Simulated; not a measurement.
# C₂H₅OSi radical: one molecule under many settings

Aim: run C₂H₅OSi radical under a spread of inputs, and see what each costs and gives.

The runs use an electronic-structure code, Gaussian basis; the settings change from run to run.

## Step 1: The molecule

The geometry comes from an earlier relaxation with PBE0-D4 in a triple-zeta def2 set; it is a stationary point, not always the lowest conformer.

SMILES `C=C[SiH2][O]`, 9 atoms, charge 0, spin multiplicity 2.

Atoms are counted from 1 here; the program's logs count them from 0.

Bond lengths: C1–C2 1.331 Å, C1–H5 1.087 Å, C1–H6 1.087 Å, C2–Si3 1.850 Å, C2–H7 1.088 Å, Si3–O4 1.656 Å, Si3–H8 1.497 Å, Si3–H9 1.488 Å. Angles: C2–C1–H5 122.4°, C2–C1–H6 121.6°, H5–C1–H6 116.0°, C1–C2–Si3 120.8°, C1–C2–H7 119.1°, Si3–C2–H7 120.1°, C2–Si3–O4 114.2°, C2–Si3–H8 112.9°, C2–Si3–H9 108.2°, O4–Si3–H8 98.0°, O4–Si3–H9 112.8°, H8–Si3–H9 110.6°.

As a file:

```csv
atom,x (Å),y (Å),z (Å)
C1,0.0668,1.4329,-0.5885
C2,0.2486,0.1199,-0.7056
Si3,-0.1218,-1.0183,0.7056
O4,-1.1777,-2.2385,0.3335
H5,0.2871,2.1254,-1.3963
H6,-0.3123,1.8755,0.3292
H7,0.6227,-0.2807,-1.6455
H8,1.0494,-1.8677,1.0912
H9,-0.5742,-0.1946,1.8595
```

## Step 2: wB97/cc-pVTZ-DK

Set apart from the defaults: charge +1, multiplicity 1, unrestricted orbitals.

in.yaml

```yaml
crystal:
  periodic: [false, false, false]
  atoms:
    - {symbol: C, position_ang: [0.066836, 1.432853, -0.588541]}
    - {symbol: C, position_ang: [0.248617, 0.119878, -0.705627]}
    - {symbol: Si, position_ang: [-0.121795, -1.018335, 0.705601]}
    - {symbol: O, position_ang: [-1.177723, -2.238529, 0.333459]}
    - {symbol: H, position_ang: [0.287051, 2.125368, -1.396301]}
    - {symbol: H, position_ang: [-0.312279, 1.875465, 0.329200]}
    - {symbol: H, position_ang: [0.622665, -0.280666, -1.645544]}
    - {symbol: H, position_ang: [1.049362, -1.867668, 1.091236]}
    - {symbol: H, position_ang: [-0.574233, -0.194565, 1.859518]}
basis:
  gaussian: {orbitals: cc-pVTZ-DK}
total_charge: 1
magnetization: {spin_polarized: true, initial_magnetization: 0}
hamiltonian: {xc: {name: wB97}}
```

Command:

```console
$ dft run in.yaml --threads 4 --pin off --events-out ev --progress --plain --max-ram 10444MiB
```

Output, cut to the lines that bear on the results:

```text
Functional definition: wB97
  name "wB97"
  cite "Chai & Head-Gordon, J. Chem. Phys. 128, 084106 (2008) doi:10.1063/1.2834918"
  cite "Becke, J. Chem. Phys. 107, 8554 (1997) doi:10.1063/1.475007"
[...]
  # The coefficients of nought are those of the uniform gas.
[...]
      + integral(e_c_pw_opposite_spin*poly(b97_u_opposite, 1, cos1, cos2, cos3, cos4))
1066 factors; their error is unknown
353 factors; integrals over basis functions are off by at most 2.7e-5 eV
[...]
mean field -12087.06698446 eV, -444.1915187707 hartree, gradient 8.9e-6 eV, S^2 1.004374; 7 other end points of the search recorded, 0 dependent functions left out
reference -12087.06697527 eV, -444.1915184329 hartree; 19, 19 occupied and 175, 175 virtual orbitals, 1066 factors
Total energy: -12087.06697527 eV, -444.1915184329 hartree
Relativity: scalar
```

Run time: 35 s. Hardware: 4 threads of Arm Neoverse V1, shared host; peak memory 0.64 GiB.

⟨S²⟩ 1.004. The spin excess of 1.00 shows a contaminated determinant.

## Step 3: PBE/cc-pVTZ

This run has coordinates scaled by 1.25, a grid of angular degree 23, D3(BJ) dispersion, relativity set to none, the search for lower states set to light.

in.yaml

```yaml
crystal:
  periodic: [false, false, false]
  atoms:
    - {symbol: C, position_ang: [0.083545, 1.791067, -0.735676]}
    - {symbol: C, position_ang: [0.310771, 0.149847, -0.882034]}
    - {symbol: Si, position_ang: [-0.152244, -1.272919, 0.882001]}
    - {symbol: O, position_ang: [-1.472153, -2.798161, 0.416824]}
    - {symbol: H, position_ang: [0.358813, 2.656710, -1.745376]}
    - {symbol: H, position_ang: [-0.390349, 2.344331, 0.411500]}
    - {symbol: H, position_ang: [0.778331, -0.350833, -2.056930]}
    - {symbol: H, position_ang: [1.311703, -2.334585, 1.364045]}
    - {symbol: H, position_ang: [-0.717792, -0.243207, 2.324397]}
basis:
  gaussian: {orbitals: cc-pVTZ, final_grid: {core_spheres: 8, valence_spheres: 7, degree: 23}}
magnetization: {spin_polarized: true, initial_magnetization: 1}
hamiltonian: {xc: {name: PBE}, dispersion: d3bj, pseudopotentials: {relativity: none}}
scf: {lower_state_search: light}
output: {forces: true}
```

Same command.

Output, cut to the lines that bear on the results:

```text
Functional definition: PBE
  name "PBE"
  cite "Perdew, Burke & Ernzerhof, Phys. Rev. Lett. 77, 3865 (1996) doi:10.1103/PhysRevLett.77.3865"
  parent pbe
[...]
1070 factors; their error is unknown
[...]
mean field -12063.14823650 eV, -443.3125209959 hartree, gradient 1.6e-6 eV, S^2 0.756439; 8 other end points of the search recorded, 0 dependent functions left out
[...]
reference -12063.14827374 eV, -443.3125223642 hartree; 20, 19 occupied and 174, 175 virtual orbitals, 1070 factors
Total energy: -12063.32486782 eV, -443.3190120772 hartree
Atom 0 at     0.083545     1.791067    -0.735676 Å, force     0.353388    -3.120745    -0.143377 eV/Å
Atom 1 at     0.310771     0.149847    -0.882034 Å, force    -0.249792     4.162255    -0.558525 eV/Å
Atom 2 at    -0.152244    -1.272919     0.882001 Å, force    -0.430715    -0.892656    -0.368786 eV/Å
Atom 3 at    -1.472153    -2.798161     0.416824 Å, force     2.500229     3.008821     0.858390 eV/Å
Atom 4 at     0.358813     2.656710    -1.745376 Å, force    -0.821500    -2.908077     3.161104 eV/Å
Atom 5 at    -0.390349     2.344331     0.411500 Å, force     1.524560    -1.932745    -3.652725 eV/Å
Atom 6 at     0.778331    -0.350833    -2.056930 Å, force    -1.486255     1.629571     3.671118 eV/Å
Atom 7 at     1.311703    -2.334585     1.364045 Å, force    -2.172992     1.607892    -0.767251 eV/Å
Atom 8 at    -0.717792    -0.243207     2.324397 Å, force     0.783077    -1.554316    -2.199948 eV/Å
Dipole moment:     0.285021     0.458557    -0.000736 e Å
```

Wall time 6.5 s (4 threads of Arm Neoverse V1, shared host).

Largest force 4.405 eV/Å, dipole 2.59 D, ⟨S²⟩ 0.756.

## Step 4: B97M-V/x2c-TZVPPall

Set apart from the defaults: charge +1, multiplicity 1.

in.yaml

```yaml
crystal:
  periodic: [false, false, false]
  atoms:
    - {symbol: C, position_ang: [0.066836, 1.432853, -0.588541]}
    - {symbol: C, position_ang: [0.248617, 0.119878, -0.705627]}
    - {symbol: Si, position_ang: [-0.121795, -1.018335, 0.705601]}
    - {symbol: O, position_ang: [-1.177723, -2.238529, 0.333459]}
    - {symbol: H, position_ang: [0.287051, 2.125368, -1.396301]}
    - {symbol: H, position_ang: [-0.312279, 1.875465, 0.329200]}
    - {symbol: H, position_ang: [0.622665, -0.280666, -1.645544]}
    - {symbol: H, position_ang: [1.049362, -1.867668, 1.091236]}
    - {symbol: H, position_ang: [-0.574233, -0.194565, 1.859518]}
basis:
  gaussian: {orbitals: x2c-TZVPPall}
total_charge: 1
hamiltonian: {xc: {name: B97M-V}}
output: {forces: true}
```

The command is unchanged.

Output, cut to the lines that bear on the results:

```text
Functional definition: B97M-V
  name "B97M-V"
  cite "Mardirossian & Head-Gordon, J. Chem. Phys. 142, 074111 (2015) doi:10.1063/1.4907719"
  cite "Becke, J. Chem. Phys. 107, 8554 (1997) doi:10.1063/1.475007"
  cite "Vydrov & Van Voorhis, J. Chem. Phys. 133, 244103 (2010) doi:10.1063/1.3521275"
  # Of w^i u^j: cxij and so on, Table III.
[...]
  gx(w, u) = cx00 + cx01*u + cx02*u^2 + (cx10 + cx11*u)*w
  gss(w, u) = css00 + css02*u^2 + css10*w + (css32*w^3 + css42*w^4)*u^2
  gos(w, u) = cos00 + cos01*u + cos03*u^3 + cos10*w + cos32*w^3*u^2
[...]
      + integral(e_c_pw_mod_opposite_spin*gos(b97_w_opposite, b97_u_opposite)) + vv10(b, c)
1108 factors; their error is unknown
[...]
mean field -12084.88769163 eV, -444.1114312362 hartree, gradient 2.7e-6 eV, S^2 0.000000; 5 other end points of the search recorded, 0 dependent functions left out
[...]
Total energy: -12084.88774760 eV, -444.1114332930 hartree
Relativity: scalar
Atom 0 at     0.066836     1.432853    -0.588541 Å, force    -0.052293     2.409678     0.217211 eV/Å
Atom 1 at     0.248617     0.119878    -0.705627 Å, force     0.805428    -2.298054    -0.242423 eV/Å
Atom 2 at    -0.121795    -1.018335     0.705601 Å, force    -1.918013     0.153095    -1.237787 eV/Å
Atom 3 at    -1.177723    -2.238529     0.333459 Å, force     1.080643     0.451502     0.701966 eV/Å
Atom 4 at     0.287051     2.125368    -1.396301 Å, force    -0.332320    -0.155563     0.099277 eV/Å
Atom 5 at    -0.312279     1.875465     0.329200 Å, force     0.288241     0.018014    -0.131978 eV/Å
Atom 6 at     0.622665    -0.280666    -1.645544 Å, force    -0.098153     0.064014     0.173753 eV/Å
Atom 7 at     1.049362    -1.867668     1.091236 Å, force     0.402774    -0.430105     0.053293 eV/Å
Atom 8 at    -0.574233    -0.194565     1.859518 Å, force    -0.176306    -0.212582     0.366687 eV/Å
Dipole moment:     0.440863     0.636168     0.017612 e Å
```

Run time: 18 s. Hardware: 4 threads of Arm Neoverse V1, shared host; peak memory 0.5 GiB.

Largest force 2.447 eV/Å.

## Step 5: r2SCAN50/def2-SVP

This run has high accuracy.

in.yaml, as its differences from that of step 4:

```diff
@@ -13,5 +13,5 @@
 basis:
-  gaussian: {orbitals: x2c-TZVPPall}
-total_charge: 1
-hamiltonian: {xc: {name: B97M-V}}
-output: {forces: true}
+  gaussian: {orbitals: def2-SVP}
+magnetization: {spin_polarized: true, initial_magnetization: 1}
+hamiltonian: {xc: {name: r2SCAN50}}
+accuracy: high
```

Same command.

Output, cut to the lines that bear on the results:

```text
Functional definition: r2SCAN50
  name "r2SCAN50"
  cite "Bursch, Neugebauer, Ehlert & Grimme, J. Chem. Phys. 156, 134105 (2022) doi:10.1063/5.0086040"
  cite "Furness, Kaplan, Ning, Perdew & Sun, J. Phys. Chem. Lett. 11, 8208 (2020) doi:10.1021/acs.jpclett.0c02405"
  cite "Furness, Kaplan, Ning, Perdew & Sun, J. Phys. Chem. Lett. 11, 9248 (2020) doi:10.1021/acs.jpclett.0c03077"
  parent r2scan
[...]
1931 factors; integrals over basis functions are off by at most 8.5e-9 eV
[...]
mean field -12068.20005382 eV, -443.4981718579 hartree, gradient 1.0e-7 eV, S^2 0.755954; 4 other end points of the search recorded, 0 dependent functions left out
reference -12068.20005480 eV, -443.4981718942 hartree; 20, 19 occupied and 65, 66 virtual orbitals, 1931 factors
Total energy: -12068.20005480 eV, -443.4981718942 hartree
```

Wall time 17 s (4 threads of Arm Neoverse V1, shared host); peak memory 0.55 GiB.

⟨S²⟩ 0.756.

## Step 6: SPW92/6-31++G**

Options: coordinates scaled by 1.12, density fitting with cc-pVTZ-jkfit.

in.yaml

```yaml
crystal:
  periodic: [false, false, false]
  atoms:
    - {symbol: C, position_ang: [0.074857, 1.604796, -0.659166]}
    - {symbol: C, position_ang: [0.278451, 0.134263, -0.790302]}
    - {symbol: Si, position_ang: [-0.136410, -1.140535, 0.790273]}
    - {symbol: O, position_ang: [-1.319050, -2.507152, 0.373474]}
    - {symbol: H, position_ang: [0.321497, 2.380412, -1.563857]}
    - {symbol: H, position_ang: [-0.349753, 2.100521, 0.368704]}
    - {symbol: H, position_ang: [0.697385, -0.314346, -1.843009]}
    - {symbol: H, position_ang: [1.175286, -2.091788, 1.222184]}
    - {symbol: H, position_ang: [-0.643141, -0.217913, 2.082660]}
basis:
  gaussian: {orbitals: "6-31++G**", fitting: {mean_field: cc-pVTZ-jkfit}}
magnetization: {spin_polarized: true, initial_magnetization: 1}
hamiltonian: {xc: {name: SPW92}}
output: {forces: true}
```

Launched as before.

Output, cut to the lines that bear on the results:

```text
Functional definition: SPW92
  name "SPW92"
  cite "Dirac, Proc. Camb. Phil. Soc. 26, 376 (1930) doi:10.1017/S0305004100016108"
  cite "Slater, Phys. Rev. 81, 385 (1951) doi:10.1103/PhysRev.81.385"
  cite "Perdew & Wang, Phys. Rev. B 45, 13244 (1992) doi:10.1103/PhysRevB.45.13244"
[...]
508 factors; integrals over basis functions are off by at most 1.7e-1 eV
[...]
mean field -12008.58754369 eV, -441.3074525178 hartree, gradient 5.2e-6 eV, S^2 0.754727; 7 other end points of the search recorded, 0 dependent functions left out
[...]
reference -12008.58762509 eV, -441.3074555092 hartree; 20, 19 occupied and 90, 91 virtual orbitals, 508 factors
Total energy: -12008.58762509 eV, -441.3074555092 hartree
Atom 0 at     0.074857     1.604796    -0.659166 Å, force     0.339311    -2.906205    -0.094794 eV/Å
Atom 1 at     0.278451     0.134263    -0.790302 Å, force    -0.301101     3.223678     0.040182 eV/Å
Atom 2 at    -0.136410    -1.140535     0.790273 Å, force    -1.007941    -0.846375    -0.891276 eV/Å
Atom 3 at    -1.319050    -2.507152     0.373474 Å, force     2.393382     2.709368     0.828626 eV/Å
Atom 4 at     0.321497     2.380412    -1.563857 Å, force    -0.545700    -1.928130     2.061687 eV/Å
Atom 5 at    -0.349753     2.100521     0.368704 Å, force     0.989449    -1.265942    -2.365745 eV/Å
Atom 6 at     0.697385    -0.314346    -1.843009 Å, force    -0.991119     1.041311     2.459387 eV/Å
Atom 7 at     1.175286    -2.091788     1.222184 Å, force    -1.469031     1.044381    -0.524237 eV/Å
Atom 8 at    -0.643141    -0.217913     2.082660 Å, force     0.592751    -1.072086    -1.513829 eV/Å
Dipole moment:     0.371671     0.527117    -0.000508 e Å
```

Wall time 1.8 s (4 threads of Arm Neoverse V1, shared host).

Largest force 3.709 eV/Å, dipole 3.10 D, ⟨S²⟩ 0.755.

(Continued in part 2 of 2.)
